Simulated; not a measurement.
**H2BrO (doublet): correlated methods under varied settings at distance Br1–H2 along a hydrogen transfer = 1.910 Å**

Aim: run H2BrO (doublet) at one geometry under a spread of methods and options, and see what each costs and gives.

Computed with an electronic-structure code, Gaussian basis. Level: the settings change from run to run.

13 further runs of the same task are left out: 6 for a known fault of the program, 6 that didn't finish, 1 set aside as unsound or not needed.

## (1) The system

The geometry derives from fragments relaxed apart (PBE0/def2-TZVP) and kept rigid, so it is no stationary point. A hydrogen atom is moved between rigid fragments. No spin-orbit coupling is included. The filled d shell of Br may be among the frozen orbitals whatever the setting's name suggests; the logs give the count.

4 atoms, charge 0, spin multiplicity 2.

Atoms are counted from 1 here; the program's logs count them from 0.

Bond lengths: H2–O3 1.186 Å, O3–H4 0.973 Å. Angles: H2–O3–H4 105.0°.

## (2) MP2 on ROHF/6-31G

The input, in.yaml:

```yaml
crystal:
  periodic: [false, false, false]
  atoms:
    - {symbol: Br, position_ang: [-2.088465, 0.234988, 0.000000]}
    - {symbol: H, position_ang: [-0.178465, 0.234988, 0.000000]}
    - {symbol: O, position_ang: [1.007535, 0.234988, 0.000000]}
    - {symbol: H, position_ang: [1.259394, -0.704963, 0.000000]}
basis:
  gaussian: {orbitals: 6-31G}
magnetization: {spin_polarized: false, initial_magnetization: 1}
correlation: {method: mp2, electrons: all}
```

The run is started by

```
dft run in.yaml --threads 1 --pin off --events-out ev --progress --plain --max-ram 2393MiB
```

Output:

```text
Functional definition: HF
  name "HF"
  cite "Fock, Z. Phys. 61, 126 (1930) doi:10.1007/BF01340294"
  parent pbe
  exchange = exact_x
  correlation = 0
399 factors; integrals over basis functions are off by at most 7.9e-4 eV
mean field evaluation 1: about -72052.3583 eV, gradient 3.4e1 eV
mean field evaluation 2: about -72052.3593 eV, gradient 3.4e1 eV
mean field evaluation 4: about -72054.1220 eV, gradient 1.8e1 eV
mean field evaluation 8: about -72054.9479 eV, gradient 3.6e-1 eV
mean field evaluation 16: about -72054.9484 eV, gradient 2.8e-6 eV
mean field evaluation 32: about -72054.8621 eV, gradient 2.9e-1 eV
mean field evaluation 64: about -72054.9320 eV, gradient 2.6e-6 eV
mean field evaluation 96: about -72054.9407 eV, gradient 2.3e-2 eV
mean field evaluation 128: about -72054.9320 eV, gradient 9.5e-2 eV
mean field evaluation 160: about -72054.9320 eV, gradient 1.3e-6 eV
mean field evaluation 192: about -72054.9439 eV, gradient 2.6e-2 eV
mean field -72054.94835983 eV, -2647.9705116254 hartree, gradient 2.8e-6 eV, S^2 0.750000; 13 other end points of the search recorded, 0 dependent functions left out
mean field evaluation 224: about -72054.8652 eV, gradient 3.0e0 eV
mean field evaluation 256: about -72054.9493 eV, gradient 9.1e-3 eV
mean field evaluation 288: about -72054.8325 eV, gradient 3.3e0 eV
reference -72054.94835983 eV, -2647.9705116254 hartree; 23, 22 occupied and 19, 20 virtual orbitals, 399 factors
second order -9.58392200 eV of doubles, -0.01356395 eV of singles
Total energy: -72064.54584578 eV, -2648.3232127289 hartree
```

It took 5.5 s on 1 thread of Arm Neoverse V1, shared host.

## (3) HF/cc-pVDZ

Edit in.yaml of step 2 so:

```diff
@@ -8,4 +8,5 @@
 basis:
-  gaussian: {orbitals: 6-31G}
-magnetization: {spin_polarized: false, initial_magnetization: 1}
-correlation: {method: mp2, electrons: all}
+  gaussian: {orbitals: cc-pVDZ, point_charges: [{charge: -1.00, position_ang: [4.798, -0.004, 0.988]}]}
+magnetization: {spin_polarized: true, initial_magnetization: 1}
+hamiltonian: {xc: hf}
+output: {orbitals: {seedname: orbitals}}
```

Same command.

Output:

```text
Functional definition: HF
  name "HF"
  cite "Fock, Z. Phys. 61, 126 (1930) doi:10.1007/BF01340294"
  parent pbe
  exchange = exact_x
  correlation = 0
532 factors; integrals over basis functions are off by at most 1.7e-3 eV
mean field evaluation 1: about -72062.1965 eV, gradient 2.3e1 eV
mean field evaluation 2: about -72062.2055 eV, gradient 2.3e1 eV
mean field evaluation 4: about -72064.4832 eV, gradient 2.7e0 eV
mean field evaluation 8: about -72064.7036 eV, gradient 1.6e-1 eV
mean field evaluation 16: about -72064.7043 eV, gradient 8.4e-3 eV
mean field evaluation 32: about -72061.2114 eV, gradient 2.4e1 eV
mean field evaluation 64: about -72064.8687 eV, gradient 8.2e-1 eV
mean field evaluation 96: about -72064.6431 eV, gradient 9.9e-1 eV
mean field evaluation 128: about -72064.8890 eV, gradient 3.8e-1 eV
mean field evaluation 160: about -72063.7777 eV, gradient 7.5e0 eV
mean field evaluation 192: about -72064.6735 eV, gradient 8.3e-1 eV
mean field evaluation 224: about -72064.7232 eV, gradient 2.7e-1 eV
mean field evaluation 256: about -72064.9175 eV, gradient 6.8e-1 eV
mean field evaluation 288: about -72064.7029 eV, gradient 1.7e0 eV
mean field evaluation 320: about -72056.5567 eV, gradient 1.2e1 eV
mean field -72065.18648274 eV, -2648.3467557028 hartree, gradient 1.1e-5 eV, S^2 0.758095; 6 other end points of the search recorded, 0 dependent functions left out
reference -72065.18648274 eV, -2648.3467557028 hartree; 23, 22 occupied and 28, 29 virtual orbitals, 532 factors
Total energy: -72065.18648274 eV, -2648.3467557028 hartree
```

It took 4.2 s on 1 thread of Arm Neoverse V1, shared host.

From the report: ⟨S²⟩ of the determinant 0.758 (pure doublet: 0.75).

## (4) MRCISD+Q(relaxed)(5,3)/6-31G

The input, in.yaml:

```yaml
crystal:
  periodic: [false, false, false]
  atoms:
    - {symbol: Br, position_ang: [-2.088465, 0.234988, 0.000000]}
    - {symbol: H, position_ang: [-0.178465, 0.234988, 0.000000]}
    - {symbol: O, position_ang: [1.007535, 0.234988, 0.000000]}
    - {symbol: H, position_ang: [1.259394, -0.704963, 0.000000]}
basis:
  gaussian: {orbitals: 6-31G, fitting: {mean_field: def2-universal-jkfit}}
magnetization: {spin_polarized: false, initial_magnetization: 1}
correlation: {method: fic_mrcisd_q_relaxed, electrons: outside_noble_gas, active_space: {window: {electrons: 5, orbitals: 3}}}
scf: {lower_state_search: off}
```

The command is unchanged.

Output:

```text
Functional definition: HF
  name "HF"
  cite "Fock, Z. Phys. 61, 126 (1930) doi:10.1007/BF01340294"
  parent pbe
  exchange = exact_x
  correlation = 0
these checks for a lower state are left out or cut short: stability, starts, cluster_reference, orbital_swaps, neighbouring_geometries, increment
379 factors; integrals over basis functions are off by at most 3.2e-2 eV
mean field evaluation 1: about -72052.3568 eV, gradient 3.4e1 eV
mean field evaluation 2: about -72045.3230 eV, gradient 5.9e1 eV
mean field evaluation 4: about -72054.6379 eV, gradient 1.1e1 eV
mean field evaluation 8: about -72054.9446 eV, gradient 1.4e-4 eV
mean field -72054.94463523 eV, -2647.9703747492 hartree, gradient 2.0e-6 eV, S^2 0.750000; 0 other end points of the search recorded, 0 dependent functions left out
reference -72054.94463523 eV, -2647.9703747492 hartree; 23, 22 occupied and 19, 20 virtual orbitals, 379 factors
state -72054.94463523 eV, -2647.9703747492 hartree
contracted CI cycle   1: correlation 0.00000000 eV, 0.0000000000 hartree, residual 2.05e1 eV
contracted CI cycle   2: correlation -4.37409137 eV, -0.1607448929 hartree, residual 3.25e0 eV
contracted CI cycle   3: correlation -4.54213821 eV, -0.1669205005 hartree, residual 8.65e-1 eV
contracted CI cycle   4: correlation -4.55249295 eV, -0.1673010300 hartree, residual 3.10e-1 eV
contracted CI cycle   5: correlation -4.55455429 eV, -0.1673767828 hartree, residual 1.28e-1 eV
contracted CI cycle   6: correlation -4.55491923 eV, -0.1673901943 hartree, residual 5.63e-2 eV
contracted CI cycle   7: correlation -4.55501390 eV, -0.1673936733 hartree, residual 3.15e-2 eV
contracted CI cycle   8: correlation -4.55503603 eV, -0.1673944866 hartree, residual 1.20e-2 eV
contracted CI cycle   9: correlation -4.55503883 eV, -0.1673945894 hartree, residual 3.90e-3 eV
contracted CI cycle  10: correlation -4.55503908 eV, -0.1673945986 hartree, residual 1.30e-3 eV
state -72054.94463523 eV, -2647.9703747492 hartree; corrected -72059.78034135 eV, -2648.1480836711 hartree
WARN: 2 active orbitals are nearly empty or full. The corrections depend on them more than the energy does, and are more stable in an active space without them
Total energy: -72059.78034135 eV, -2648.1480836711 hartree
Checks for a lower state left out: stability, starts, cluster_reference, orbital_swaps, neighbouring_geometries, increment
```

It took 0.84 s on 1 thread of Arm Neoverse V1, shared host.

From the report: 2 determinants; active occupations 2.00, 2.00, 1.00. The report marks this result as in doubt.

## (5) CCSD on UHF/cc-pVDZ

The input, in.yaml:

```yaml
crystal:
  periodic: [false, false, false]
  atoms:
    - {symbol: Br, position_ang: [-2.088465, 0.234988, 0.000000]}
    - {symbol: H, position_ang: [-0.178465, 0.234988, 0.000000]}
    - {symbol: O, position_ang: [1.007535, 0.234988, 0.000000]}
    - {symbol: H, position_ang: [1.259394, -0.704963, 0.000000]}
basis:
  gaussian: {orbitals: cc-pVDZ}
magnetization: {spin_polarized: true, initial_magnetization: 1}
hamiltonian: {pseudopotentials: {relativity: scalar}}
correlation: {method: ccsd, electrons: outside_noble_gas}
output: {forces: true}
```

The command is unchanged.

Output:

```text
Functional definition: HF
  name "HF"
  cite "Fock, Z. Phys. 61, 126 (1930) doi:10.1007/BF01340294"
  parent pbe
  exchange = exact_x
  correlation = 0
532 factors; integrals over basis functions are off by at most 1.7e-3 eV
mean field evaluation 1: about -72734.5630 eV, gradient 2.5e1 eV
mean field evaluation 2: about -72734.5716 eV, gradient 2.5e1 eV
mean field evaluation 4: about -72737.2474 eV, gradient 1.8e0 eV
mean field evaluation 8: about -72737.2956 eV, gradient 2.1e-1 eV
mean field evaluation 16: about -72737.2968 eV, gradient 2.6e-6 eV
mean field evaluation 32: about -72737.2968 eV, gradient 2.8e-3 eV
mean field evaluation 64: about -72737.3217 eV, gradient 2.0e-2 eV
mean field evaluation 96: about -72736.6488 eV, gradient 1.7e-4 eV
mean field evaluation 128: about -72737.2856 eV, gradient 6.8e-2 eV
mean field evaluation 160: about -72737.3165 eV, gradient 1.6e-1 eV
mean field evaluation 192: about -72737.2796 eV, gradient 8.8e-5 eV
mean field evaluation 224: about -72737.2796 eV, gradient 7.0e-3 eV
mean field evaluation 256: about -72737.2444 eV, gradient 2.2e0 eV
mean field evaluation 288: about -72736.6488 eV, gradient 6.5e-3 eV
mean field evaluation 320: about -72734.9352 eV, gradient 3.4e0 eV
mean field evaluation 352: about -72732.1670 eV, gradient 2.0e1 eV
mean field evaluation 384: about -72737.2961 eV, gradient 1.7e-1 eV
mean field evaluation 416: about -72730.8976 eV, gradient 1.1e-1 eV
mean field evaluation 448: about -72736.6488 eV, gradient 3.0e-6 eV
mean field -72737.32168185 eV, -2673.0472686806 hartree, gradient 3.5e-6 eV, S^2 0.806234; 14 other end points of the search recorded, 0 dependent functions left out
determinant -72737.32168185 eV, -2673.0472686806 hartree, with singles and doubles -72746.34868699 eV, -2673.3790050008 hartree
determinant -72737.29680489 eV, -2673.0463544690 hartree, with singles and doubles -72746.27158983 eV, -2673.3761717323 hartree
determinant -72737.27956177 eV, -2673.0457207963 hartree, with singles and doubles -72746.24658120 eV, -2673.3752526821 hartree
determinant -72736.64883492 eV, -2673.0225420120 hartree, with singles and doubles -72745.05979681 eV, -2673.3316391601 hartree
determinant -72735.95702732 eV, -2672.9971185514 hartree, with singles and doubles -72745.84920444 eV, -2673.3606493555 hartree
determinant -72737.32168185 eV, -2673.0472686806 hartree, with singles and doubles -72746.34896649 eV, -2673.3790152721 hartree
determinant -72737.29680489 eV, -2673.0463544690 hartree, with singles and doubles -72746.27466577 eV, -2673.3762847711 hartree
determinant -72737.27956177 eV, -2673.0457207963 hartree, with singles and doubles -72746.24587937 eV, -2673.3752268903 hartree
determinant -72735.95702732 eV, -2672.9971185514 hartree, with singles and doubles -72746.16560346 eV, -2673.3722768049 hartree
15 core orbitals not correlated: weight in the atoms' cores, before any rotation towards them, 1.000 or more for the frozen orbitals, at most 0.000 for the correlated occupied ones
reference -72737.32168185 eV, -2673.0472686806 hartree; 8, 7 occupied and 28, 29 virtual orbitals, 532 factors
second order -8.31020892 eV of doubles, -0.00000000 eV of singles
cycle   1  -9.02728127 eV  change    3.4e-6 eV  update   5.0e-6
cycle   2  -9.02728107 eV  change    2.1e-7 eV  update   3.1e-6
cycle   3  -9.02728261 eV  change   -1.5e-6 eV  update   2.4e-6
cycle   4  -9.02728325 eV  change   -6.5e-7 eV  update   6.3e-7
cycle   5  -9.02728318 eV  change    7.3e-8 eV  update   2.1e-7
cycle   6  -9.02728288 eV  change    3.1e-7 eV  update   8.8e-8
the calculation of the forces begins
Total energy: -72746.34896473 eV, -2673.3790152074 hartree
Relativity: scalar
Atom 0 at    -2.088465     0.234988     0.000000 Å, force    -0.243027    -0.064181    -0.000000 eV/Å
Atom 1 at    -0.178465     0.234988     0.000000 Å, force     4.762876    -0.234206     0.000000 eV/Å
Atom 2 at     1.007535     0.234988     0.000000 Å, force    -4.012988     0.298582    -0.000000 eV/Å
Atom 3 at     1.259394    -0.704963     0.000000 Å, force    -0.506861    -0.000195    -0.000000 eV/Å
Dipole moment:    -0.138758    -0.314316     0.000000 e Å
```

Wall time 16 s (1 thread of Arm Neoverse V1, shared host).

From the report: ⟨S²⟩ of the determinant 0.806 (pure doublet: 0.75); correlation -9.0273 eV; T1 0.019; largest double amplitude 0.05.

## (6) MP2 on UHF/STO-3G

Edit in.yaml of step 5 so:

```diff
@@ -8,6 +8,4 @@
 basis:
-  gaussian: {orbitals: cc-pVDZ}
+  gaussian: {orbitals: STO-3G}
 magnetization: {spin_polarized: true, initial_magnetization: 1}
-hamiltonian: {pseudopotentials: {relativity: scalar}}
-correlation: {method: ccsd, electrons: outside_noble_gas}
-output: {forces: true}
+correlation: {method: mp2, electrons: outside_noble_gas}
```

Launched as before.

Output:

```text
Functional definition: HF
  name "HF"
  cite "Fock, Z. Phys. 61, 126 (1930) doi:10.1007/BF01340294"
  parent pbe
  exchange = exact_x
  correlation = 0
265 factors; integrals over basis functions are off by at most 1.3e-5 eV
mean field evaluation 1: about -71279.3946 eV, gradient 1.0e1 eV
mean field evaluation 2: about -71279.4212 eV, gradient 1.0e1 eV
mean field evaluation 4: about -71280.8955 eV, gradient 9.5e-1 eV
mean field evaluation 8: about -71280.9106 eV, gradient 4.3e-2 eV
mean field evaluation 16: about -71282.0562 eV, gradient 4.8e-3 eV
mean field evaluation 32: about -71282.0513 eV, gradient 2.5e-4 eV
mean field evaluation 64: about -71281.7771 eV, gradient 2.7e-2 eV
mean field evaluation 96: about -71282.0488 eV, gradient 3.2e-1 eV
mean field -71282.05131851 eV, -2619.5670692456 hartree, gradient 3.5e-6 eV, S^2 0.816154; 12 other end points of the search recorded, 0 dependent functions left out
15 core orbitals not correlated: weight in the atoms' cores, before any rotation towards them, 1.000 or more for the frozen orbitals, at most 0.000 for the correlated occupied ones
reference -71282.05131851 eV, -2619.5670692456 hartree; 8, 7 occupied and 2, 3 virtual orbitals, 265 factors
second order -1.15163643 eV of doubles, -0.00000000 eV of singles
Total energy: -71283.20295494 eV, -2619.6093911037 hartree
```

It took 1.1 s on 1 thread of Arm Neoverse V1, shared host.

From the report: ⟨S²⟩ of the determinant 0.816 (pure doublet: 0.75).

## (7) CCSD on UHF/cc-pVDZ

Edit in.yaml of step 6 so:

```diff
@@ -8,4 +8,5 @@
 basis:
-  gaussian: {orbitals: STO-3G}
+  gaussian: {orbitals: cc-pVDZ}
 magnetization: {spin_polarized: true, initial_magnetization: 1}
-correlation: {method: mp2, electrons: outside_noble_gas}
+correlation: {method: ccsd, electrons: outside_noble_gas}
+accuracy: high
```

The command is unchanged.

Output:

```text
Functional definition: HF
  name "HF"
  cite "Fock, Z. Phys. 61, 126 (1930) doi:10.1007/BF01340294"
  parent pbe
  exchange = exact_x
  correlation = 0
949 factors; integrals over basis functions are off by at most 4.6e-9 eV
mean field evaluation 1: about -72062.2584 eV, gradient 2.5e1 eV
mean field evaluation 2: about -72062.2736 eV, gradient 2.5e1 eV
mean field evaluation 4: about -72064.9548 eV, gradient 1.8e0 eV
mean field evaluation 8: about -72065.0042 eV, gradient 2.2e-1 eV
mean field evaluation 16: about -72065.0054 eV, gradient 2.5e-8 eV
mean field evaluation 32: about -72065.0054 eV, gradient 2.8e-3 eV
mean field evaluation 64: about -72064.3901 eV, gradient 2.2e-8 eV
mean field evaluation 96: about -72064.9879 eV, gradient 4.0e-4 eV
mean field evaluation 128: about -72064.9923 eV, gradient 8.0e-1 eV
mean field evaluation 160: about -72064.0901 eV, gradient 9.7e0 eV
mean field evaluation 192: about -72065.0397 eV, gradient 1.2e-1 eV
mean field evaluation 224: about -72064.3465 eV, gradient 1.1e0 eV
mean field evaluation 256: about -72064.9905 eV, gradient 6.4e-1 eV
mean field evaluation 288: about -72065.0393 eV, gradient 2.7e-2 eV
mean field evaluation 320: about -72064.9868 eV, gradient 1.1e-1 eV
mean field evaluation 352: about -72051.0903 eV, gradient 3.4e1 eV
mean field evaluation 384: about -72065.0344 eV, gradient 4.9e-1 eV
mean field evaluation 416: about -72065.0054 eV, gradient 2.5e-4 eV
mean field evaluation 448: about -72058.5893 eV, gradient 7.0e-3 eV
mean field -72065.03985869 eV, -2648.3413673686 hartree, gradient 5.1e-8 eV, S^2 0.807020; 15 other end points of the search recorded, 0 dependent functions left out
determinant -72065.03985869 eV, -2648.3413673686 hartree, with singles and doubles -72074.08285477 eV, -2648.6736913448 hartree
determinant -72065.00543255 eV, -2648.3401022312 hartree, with singles and doubles -72073.99876240 eV, -2648.6706010070 hartree
determinant -72064.98793987 eV, -2648.3394593868 hartree, with singles and doubles -72073.97322588 eV, -2648.6696625573 hartree
determinant -72064.39011062 eV, -2648.3174895672 hartree, with singles and doubles -72072.80957701 eV, -2648.6268992501 hartree
determinant -72063.69038685 eV, -2648.2917751930 hartree, with singles and doubles -72073.57860735 eV, -2648.6551605940 hartree
determinant -72065.03985869 eV, -2648.3413673686 hartree, with singles and doubles -72074.08315606 eV, -2648.6737024171 hartree
determinant -72065.00543255 eV, -2648.3401022312 hartree, with singles and doubles -72074.00201803 eV, -2648.6707206495 hartree
determinant -72064.98793987 eV, -2648.3394593868 hartree, with singles and doubles -72073.97259863 eV, -2648.6696395066 hartree
determinant -72063.69038685 eV, -2648.2917751930 hartree, with singles and doubles -72073.89135818 eV, -2648.6666539749 hartree
15 core orbitals not correlated: weight in the atoms' cores, before any rotation towards them, 1.000 or more for the frozen orbitals, at most 0.000 for the correlated occupied ones
reference -72065.03985869 eV, -2648.3413673686 hartree; 8, 7 occupied and 28, 29 virtual orbitals, 949 factors
second order -8.32097504 eV of doubles, -0.00000000 eV of singles
cycle   1  -9.04329091 eV  change    6.5e-6 eV  update   4.1e-6
cycle   2  -9.04329053 eV  change    3.8e-7 eV  update   2.9e-6
cycle   3  -9.04329072 eV  change   -1.9e-7 eV  update   1.9e-6
cycle   4  -9.04329193 eV  change   -1.2e-6 eV  update   6.0e-7
cycle   5  -9.04329198 eV  change   -4.5e-8 eV  update   2.4e-7
cycle   6  -9.04329155 eV  change    4.3e-7 eV  update   1.4e-7
cycle   7  -9.04329145 eV  change    9.6e-8 eV  update   1.2e-7
cycle   8  -9.04329138 eV  change    7.1e-8 eV  update   1.2e-7
cycle   9  -9.04329127 eV  change    1.1e-7 eV  update   1.3e-7
cycle  10  -9.04329124 eV  change    3.4e-8 eV  update   1.1e-7
cycle  11  -9.04329123 eV  change    1.4e-8 eV  update   1.1e-7
cycle  12  -9.04329127 eV  change   -4.9e-8 eV  update   1.0e-7
cycle  13  -9.04329134 eV  change   -7.0e-8 eV  update   7.1e-8
cycle  14  -9.04329135 eV  change   -2.1e-9 eV  update   2.8e-8
cycle  15  -9.04329133 eV  change    1.1e-8 eV  update   1.2e-8
cycle  16  -9.04329133 eV  change    2.4e-9 eV  update   4.6e-9
cycle  17  -9.04329133 eV  change   3.6e-10 eV  update   2.2e-9
cycle  18  -9.04329133 eV  change  -1.6e-10 eV  update   1.1e-9
Total energy: -72074.08315003 eV, -2648.6737021953 hartree
```

It took 20 s on 1 thread of Arm Neoverse V1, shared host.

From the report: ⟨S²⟩ of the determinant 0.807 (pure doublet: 0.75); correlation -9.0433 eV; T1 0.019; largest double amplitude 0.05.

(Part 1 of 2 ends here.)
